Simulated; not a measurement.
# TlNiF3: energy and stress against strain, part 3 of 4

This session takes TlNiF3 and sets out to see how energy and stress answer to the strain pattern (1, 0, 0, 0, 0, 0).

DFT PBEsol, scalar-relativistic, plane waves, PAW.

### Step 11. Variant: xc_grid 3, scf.algorithm density_mixing

input.yaml reads:

```yaml
crystal:
  lattice:
    - [3.6129916654, 0.0, 0.0]
    - [0.0, 4.0709765244, 0.0]
    - [0.0, 0.0, 4.0709765244]
  atoms:
    - { symbol: Tl, position: [0.5, 0.5, 0.5] }
    - { symbol: Ni, position: [0.0, 0.0, 0.0], spin: -1.85 }
    - { symbol: F, position: [0.5, 0.0, 0.0] }
    - { symbol: F, position: [0.0, 0.5, 0.0] }
    - { symbol: F, position: [0.0, 0.0, 0.5] }
basis:
  ecutwfc: 420
  xc_grid: 3
kpoints:
  mp_grid: { grid: [8, 8, 8] }
hamiltonian:
  xc: pbesol
scf:
  occupations: { method: gaussian, width: 0.03 }
  algorithm: density_mixing
output:
  forces: true
  eigenvalues: true
  stress: true
magnetization:
  spin_polarized: true
```

Launch:

```bash
dft run input.yaml --threads 1 --pin off --max-ram 2560MiB --backend cpu --events-out ev --progress --plain --runs-dir out
```

Output:

```text
Warning: RAYON_NUM_THREADS=1 ignored (pool sized by the plan → 1); use --threads N
Engine: dft, x86_64-unknown-linux-gnu
Pseudopotentials: kind: paw
Pseudopotential: Tl, paw, valence charge 13, recommended cutoff 420 eV (normal), Tl.paw
Pseudopotential: Ni, paw, valence charge 18, recommended cutoff 420 eV (normal), Ni.paw
Pseudopotential: F, paw, valence charge 7, recommended cutoff 420 eV (normal), F.paw
Functional definition: PBEsol
  exchange = pbesol_x
  correlation = pbesol_c
Crystal: 5 atoms, lattice volume = 59.878 Å³
Basis set: ecut = 420 eV, 1181 PW (Γ), exchange–correlation on 75×90×90 points (27 copies of the dense FFT grid, shifted against one another)
Bands: 33, of which v1, the nominal top of the filled ones, is band 26 counted from 1 (25 counted from 0)
Symmetry: 16 space group operations
Space group: P4/mmm (ITA 123), of the structure as read, at distance tolerance 3.9e-5 Å
Magnetic group: BNS 123.339 (UNI 999), of the structure as read, at distance tolerance 3.9e-5 Å
k-points: 75 of 512
Non-local potential: Tl, projectors of the file, l = 0: 2, l = 1: 2, l = 2: 2, l = 3: 1
Non-local potential: Ni, projectors of the file, l = 0: 3, l = 1: 2, l = 2: 3, l = 3: 1
Non-local potential: F, projectors of the file, l = 0: 2, l = 1: 2, l = 2: 1
PAW form: soft (Blöchl's): semilocal exchange-correlation on the pseudo side does not see the compensation charge
PAW frozen core: Tl, regenerated for the run's functional, and the local potential with it (the file was generated under x = pbe(κ = 0.804, μ = 0.2195149727645171), c = pbe(β = 0.06672455060314922))
PAW frozen core: Ni, regenerated for the run's functional, and the local potential with it (the file was generated under x = pbe(κ = 0.804, μ = 0.2195149727645171), c = pbe(β = 0.06672455060314922))
PAW frozen core: F, regenerated for the run's functional, and the local potential with it (the file was generated under x = pbe(κ = 0.804, μ = 0.2195149727645171), c = pbe(β = 0.06672455060314922))
PAW one-centre angular grid: Tl, 590 points (default); XC on 64 Gauss nodes
PAW one-centre angular grid: Ni, 590 points (default); XC on 64 Gauss nodes
PAW one-centre angular grid: F, 110 points (default); XC on 64 Gauss nodes
Initial density: superposition of atomic densities (chi_scale 0.1, normalization cell, long waves kept (reshape's long-wave potential 0.05 eV rms))
Starting moments: Σ|m| = 1.85 μB on 1 of 5 sites
Initial wavefunctions: pseudopotential atomic-orbital guess
Functional: x = pbesol(κ = 0.804, μ = 0.12345679012345678), c = pbesol(β = 0.046)
SCF iter   1: F=—  HF=-19507.817400 eV  |F-HF|=—  |Δ(HF+E_count)|=         —  Δρ=2.53e-1 (↑2.53e-1 ↓1.22e-1)  dr2=5.52e1  dr2_m=5.34e0  M=-0.293 μB ∫|m|=0.299 μB  β_m=0.30  ethr=3.10e-3  ⟨swp⟩=6.3  Hψ=20023  notcnv=0
Mixer restart at iter 1: flushing history
preconditioner: auto → Kerker (q_TF=auto, 2.665 Å⁻¹)  [metal: Δε(μ)=0.008 eV  Ē_g=15.057 eV  σ=0.030 eV  W_gap=0.16  n_scr=18 (ndim 8)  ℏωp=31.8 eV  f_vac=0.000  D(μ)=4.24/eV (n_scr^D=48)]
spin=Collinear: Kerker preconditioning applied to the charge; magnetization (m = ρ↑ − ρ↓) channel mixes plain (no charge-response kernel on spin).
SCF iter   2: F=—  HF=-19502.581046 eV  |F-HF|=—  |Δ(HF+E_count)|=    5.24e0  Δρ=7.97e-2 (↑7.97e-2 ↓5.22e-2)  dr2=5.35e0  dr2_m=1.30e0  M=-0.573 μB ∫|m|=0.576 μB  β_m=0.35  ethr=3.10e-3  ⟨swp⟩=3.7  Hψ=12177  notcnv=0  defer=376
SCF iter   3: F=—  HF=-19501.617830 eV  |F-HF|=—  |Δ(HF+E_count)|=   9.63e-1  Δρ=4.02e-2 (↑4.02e-2 ↓2.35e-2)  dr2=1.84e0  dr2_m=2.26e-1  M=-0.725 μB ∫|m|=0.729 μB  β_m=0.48  ethr=3.10e-3  ⟨swp⟩=2.7  Hψ=9422  notcnv=0  defer=369
SCF iter   4: F=—  HF=-19501.171755 eV  |F-HF|=—  |Δ(HF+E_count)|=   4.46e-1  Δρ=1.22e-2 (↑1.15e-2 ↓1.22e-2)  dr2=2.86e-1  dr2_m=4.11e-3  M=-0.773 μB ∫|m|=0.780 μB  β_m=0.60  ethr=3.10e-3  ⟨swp⟩=2.0  Hψ=8108  notcnv=0  defer=370
SCF iter   5: F=—  HF=-19501.292588 eV  |F-HF|=—  |Δ(HF+E_count)|=         —  Δρ=4.97e-2 (↑4.97e-2 ↓4.17e-2)  dr2=1.06e-1  dr2_m=1.12e0  M=-1.527 μB ∫|m|=1.535 μB  β_m=1.00  ethr=5.49e-4  ⟨swp⟩=2.4  Hψ=8381  notcnv=0  defer=363
Mixer restart at iter 5: flushing history
SCF iter   6: F=—  HF=-19501.208370 eV  |F-HF|=—  |Δ(HF+E_count)|=   8.42e-2  Δρ=1.58e-2 (↑1.58e-2 ↓1.30e-2)  dr2=4.68e-2  dr2_m=1.06e-1  M=-1.715 μB ∫|m|=1.733 μB  β_m=0.60  ethr=9.62e-5  ⟨swp⟩=2.6  Hψ=9408  notcnv=0  defer=363
SCF iter   7: F=—  HF=-19501.202930 eV  |F-HF|=—  |Δ(HF+E_count)|=   5.44e-3  Δρ=1.22e-2 (↑1.22e-2 ↓9.50e-3)  dr2=3.22e-2  dr2_m=6.08e-2  M=-1.791 μB ∫|m|=1.811 μB  β_m=0.52  ethr=9.00e-5  ⟨swp⟩=2.3  Hψ=6867  notcnv=0  defer=350
SCF iter   8: F=—  HF=-19501.198228 eV  |F-HF|=—  |Δ(HF+E_count)|=   4.70e-3  Δρ=4.57e-3 (↑4.57e-3 ↓3.97e-3)  dr2=2.35e-2  dr2_m=1.84e-4  M=-1.840 μB ∫|m|=1.864 μB  β_m=0.58  ethr=6.19e-5  ⟨swp⟩=2.6  Hψ=9123  notcnv=0  defer=350
SCF iter   9: F=—  HF=-19501.189973 eV  |F-HF|=—  |Δ(HF+E_count)|=         —  Δρ=2.29e-3 (↑2.29e-3 ↓1.69e-3)  dr2=2.44e-3  dr2_m=1.88e-3  M=-1.865 μB ∫|m|=1.892 μB  β_m=0.58  ethr=4.52e-5  ⟨swp⟩=2.4  Hψ=9627  notcnv=0  defer=349
Mixer restart at iter 9: flushing history
SCF iter  10: F=—  HF=-19501.189988 eV  |F-HF|=—  |Δ(HF+E_count)|=   1.51e-5  Δρ=1.92e-3 (↑1.92e-3 ↓1.05e-3)  dr2=1.47e-3  dr2_m=1.01e-3  M=-1.858 μB ∫|m|=1.884 μB  β_m=0.64  ethr=4.69e-6  ⟨swp⟩=1.5  Hψ=5198  notcnv=0  defer=349
SCF iter  11: F=—  HF=-19501.190278 eV  |F-HF|=—  |Δ(HF+E_count)|=   2.90e-4  Δρ=8.62e-4 (↑8.22e-4 ↓8.62e-4)  dr2=1.02e-3  dr2_m=3.43e-6  M=-1.851 μB ∫|m|=1.877 μB  β_m=0.58  ethr=2.83e-6  ⟨swp⟩=2.0  Hψ=9208  notcnv=0  defer=349
SCF iter  12: F=—  HF=-19501.189761 eV  |F-HF|=—  |Δ(HF+E_count)|=   5.17e-4  Δρ=3.74e-4 (↑3.74e-4 ↓2.77e-4)  dr2=9.67e-5  dr2_m=2.96e-5  M=-1.842 μB ∫|m|=1.868 μB  β_m=0.79  ethr=1.95e-6  ⟨swp⟩=2.0  Hψ=8878  notcnv=0  defer=349
SCF iter  13: F=—  HF=-19501.189510 eV  |F-HF|=—  |Δ(HF+E_count)|=   2.51e-4  Δρ=2.80e-4 (↑2.80e-4 ↓1.69e-4)  dr2=3.01e-5  dr2_m=1.80e-5  M=-1.840 μB ∫|m|=1.866 μB  β_m=0.72  ethr=1.86e-7  ⟨swp⟩=2.0  Hψ=7761  notcnv=0  defer=349
SCF iter  14: F=—  HF=-19501.189506 eV  |F-HF|=—  |Δ(HF+E_count)|=   3.95e-6  Δρ=1.60e-4 (↑1.60e-4 ↓9.67e-5)  dr2=6.33e-6  dr2_m=7.24e-6  M=-1.841 μB ∫|m|=1.867 μB  β_m=0.86  ethr=5.79e-8  ⟨swp⟩=2.0  Hψ=7235  notcnv=0  defer=349
SCF iter  15: F=—  HF=-19501.189507 eV  |F-HF|=—  |Δ(HF+E_count)|=   1.33e-6  Δρ=5.88e-5 (↑5.88e-5 ↓3.69e-5)  dr2=4.51e-6  dr2_m=5.43e-7  M=-1.842 μB ∫|m|=1.868 μB  β_m=0.93  ethr=1.22e-8  ⟨swp⟩=2.0  Hψ=5837  notcnv=0  defer=349
SCF iter  16: F=—  HF=-19501.189506 eV  |F-HF|=—  |Δ(HF+E_count)|=   1.47e-6  Δρ=1.71e-5 (↑1.16e-5 ↓1.71e-5)  dr2=2.18e-7  dr2_m=2.90e-8  M=-1.842 μB ∫|m|=1.868 μB  β_m=0.86  ethr=8.67e-9  ⟨swp⟩=2.0  Hψ=6771  notcnv=0  defer=349
SCF iter  17: F=-19501.189506 eV  HF=-19501.189506 eV  |F-HF|=1.75e-8  |Δ(HF+E_count)|=   5.99e-8  Δρ=4.23e-6 (↑4.23e-6 ↓3.57e-6)  dr2=3.31e-8  dr2_m=2.26e-10  M=-1.842 μB ∫|m|=1.868 μB  ethr=1.92e-10  ⟨swp⟩=8.8  Hψ=22793  notcnv=0
SCF 1 converged in 17 iterations: F = -19501.189506 eV  dr2 = 3.31e-8
SCF converged after 17 iterations
Magnetization: -1.8418 μB (25.0791 up, 26.9209 down)
Absolute magnetization: 1.8660 μB (∫|ρ↑−ρ↓|, with the PAW one-centre terms)
Spin contamination: 0.0031 ħ² per cell (⟨S²⟩ above its minimum at these occupations)
Per-site moments (μB) at R_I (Å): [(-0.0005950696993431334, 1.1226246164664895), (-1.488943230850438, 0.74517953098875), (-0.06374723371491307, 0.74517953098875), (-0.08540505183489826, 0.8396389081575), (-0.08540505183489819, 0.8396389081575)]
Free energy (F): -19501.189506 eV
Harris-Foulkes:  -19501.189506 eV  (|F-HF|=1.75e-8)
Internal energy: -19501.188767 eV  (E = F + TS)
E sigma→0 (E₀):  -19501.189136 eV
Entropy (-TS):   -0.000739 eV (-0.148 meV/atom)
Fermi energy:    10.049050 eV
--- Per-component energies (eV) ---
  E_band       = -423.829966
  E_kinetic    = 1230.891929
  E_local      = -6963.092329  (includes V_loc(G=0)·N_el)
  E_nonlocal   = 1188.539276
  E_hartree    = 2834.575050
  E_xc         = -548.916266
  E_vxc        = -555.141831  (∫ρ·V_xc dr)
  E_paw        = -12193.963473  (= ΣΔE_a)
  E_vpaw       = -994.186633  (= ΣTr[D̂ρ^β])
  E_aug_tail   = 0.006934  (compensation charges beyond the density's cutoff)
  E_ewald      = -5049.592770
  E_core_change = 0.362882  (= ΣΔE_core)
  E_smearing   = -0.000739  (= −TS)
  E_closure    = 0.000000  (closes the sum)
  Σ components = -19501.189506   (vs F -19501.189506, Δ=0.00e0)
--- Forces (eV/Å), atoms counted from 1 ---
  atom   1  Tl     0.00000000    -0.00000000     0.00000000
  atom   2  Ni     0.00000000     0.00000000     0.00000000
  atom   3  F     -0.00000000     0.00000000     0.00000000
  atom   4  F     -0.00000000     0.00000000     0.00000000
  atom   5  F     -0.00000000     0.00000000     0.00000000
  max |Σ_I F_I| component: 1.08e-29 eV/Å
--- Stress (GPa, compression-positive) ---
       28.805974      -0.000000       0.000000
       -0.000000       9.792443       0.000000
        0.000000       0.000000       9.792443
  P = ⅓ Tr σ = 16.1303 GPa (161.303 kbar)
--- Band table (eV; the first three rows and the last of 150) ---
  k-point 0 ↑: bands = ["-92.2529", "-52.9006", "-52.8125", "-52.8125", "-14.3664", "-13.1853", "-12.9293", "0.1255", "0.3061", "0.3349", "0.3933", "0.3933", "3.1163", "3.2675", "3.2675", "5.5176", "5.5176", "5.5589", "5.7311", "5.8605", "5.8679", "5.8679", "8.5798", "8.5798", "8.6553", "9.9219", "10.1547", "16.5949", "17.6450", "17.6450", "19.3550", "20.8242", "20.9288"]
  k-point 1 ↑: bands = ["-92.2529", "-52.9006", "-52.8125", "-52.8124", "-14.3501", "-13.1788", "-12.9404", "0.1149", "0.3030", "0.3110", "0.3642", "0.3944", "3.1607", "3.1804", "3.3481", "4.9776", "5.4646", "5.5220", "5.6782", "5.8329", "5.8642", "6.5103", "8.5784", "8.6608", "8.7348", "10.0092", "10.2561", "16.0655", "17.5827", "17.6481", "19.2746", "21.0411", "21.5532"]
  k-point 2 ↑: bands = ["-92.2529", "-52.9006", "-52.8126", "-52.8124", "-14.3101", "-13.1593", "-12.9719", "0.0802", "0.2302", "0.2969", "0.3326", "0.3970", "3.0229", "3.2719", "3.5567", "4.3190", "5.2752", "5.4854", "5.4967", "5.8041", "5.9468", "7.4107", "8.5749", "8.8422", "8.9143", "10.0441", "10.5995", "14.8212", "17.4305", "18.1129", "19.0788", "21.4076", "22.8808"]
  k-point 74 ↓: bands = ["-94.2400", "-54.8616", "-54.7418", "-54.7418", "-14.0380", "-13.2120", "-13.2120", "0.3310", "0.3562", "0.3562", "0.4395", "0.5280", "0.8764", "2.6839", "2.8473", "2.8473", "3.3710", "3.4195", "6.1418", "6.1418", "6.2013", "7.2533", "8.3892", "8.7679", "8.7679", "9.4428", "10.4425", "15.7450", "16.5223", "16.5223", "18.9993", "18.9993", "19.7200"]
```

Wall time 23 s (1 thread of Intel Xeon Platinum 8488C (Sapphire Rapids), shared host); peak memory 0.58 GiB.

| run | ending | energy change | pressure (GPa) | gap (eV) | abs. moment (μB) | force (eV/Å) | cycles | time |
| --- | --- | --- | --- | --- | --- | --- | --- | --- |
| step 10 | converged | 0 | 16.1 | 0.00 | 1.87 | 0.00 | 17 | 28 s |
| variant | converged | 0.0 meV/atom | 16.1 | 0.00 | 1.87 | 0.00 | 17 | 23 s |

Changing the numerical grids and solver leaves the energy as it was (0.0 meV/atom).

### Step 12. Point ε = 0.0750

input.yaml reads:

```yaml
crystal:
  lattice:
    - [4.3762997637, 0.0, 0.0]
    - [0.0, 4.0709765244, 0.0]
    - [0.0, 0.0, 4.0709765244]
  atoms:
    - { symbol: Tl, position: [0.5, 0.5, 0.5] }
    - { symbol: Ni, position: [0.0, 0.0, 0.0], spin: -1.85 }
    - { symbol: F, position: [0.5, 0.0, 0.0] }
    - { symbol: F, position: [0.0, 0.5, 0.0] }
    - { symbol: F, position: [0.0, 0.0, 0.5] }
basis:
  ecutwfc: 420
kpoints:
  mp_grid: { grid: [8, 8, 8] }
hamiltonian:
  xc: pbesol
scf:
  occupations: { method: gaussian, width: 0.03 }
output:
  forces: true
  stress: true
  eigenvalues: true
  populations: true
magnetization:
  spin_polarized: true
```

Launch:

```bash
dft run input.yaml --threads 1 --pin off --max-ram 2560MiB --backend cpu --events-out ev --progress --plain --runs-dir out
```

Output, shortened:

```text
[...]
SCF converged after 16 iterations
Magnetization: -2.0000 μB (25.0000 up, 27.0000 down)
Absolute magnetization: 2.0319 μB (∫|ρ↑−ρ↓|, with the PAW one-centre terms)
Spin contamination: 0.0018 ħ² per cell (⟨S²⟩ above its minimum at these occupations)
[...]
       -0.000000      -3.763746       0.000000
        0.000000       0.000000      -3.763746
  P = ⅓ Tr σ = -4.9155 GPa (-49.155 kbar)
--- Band table (eV; the first three rows and the last of 150) ---
[...]
--- Löwdin populations: 5 sites ---
  site symbol       q [e]    m [muB]
     0     Tl     12.5637     0.0028
     1     Ni     16.6681    -1.7037
     2      F      7.5367    -0.0968
     3      F      7.5492    -0.0999
     4      F      7.5492    -0.0999
  spilling = 0.002556 (of n_electrons = 52.000000)
```

It took 34 s on 1 thread of Intel Xeon Platinum 8488C (Sapphire Rapids), shared host; peak memory 0.59 GiB.

[end of part 3 of 4]
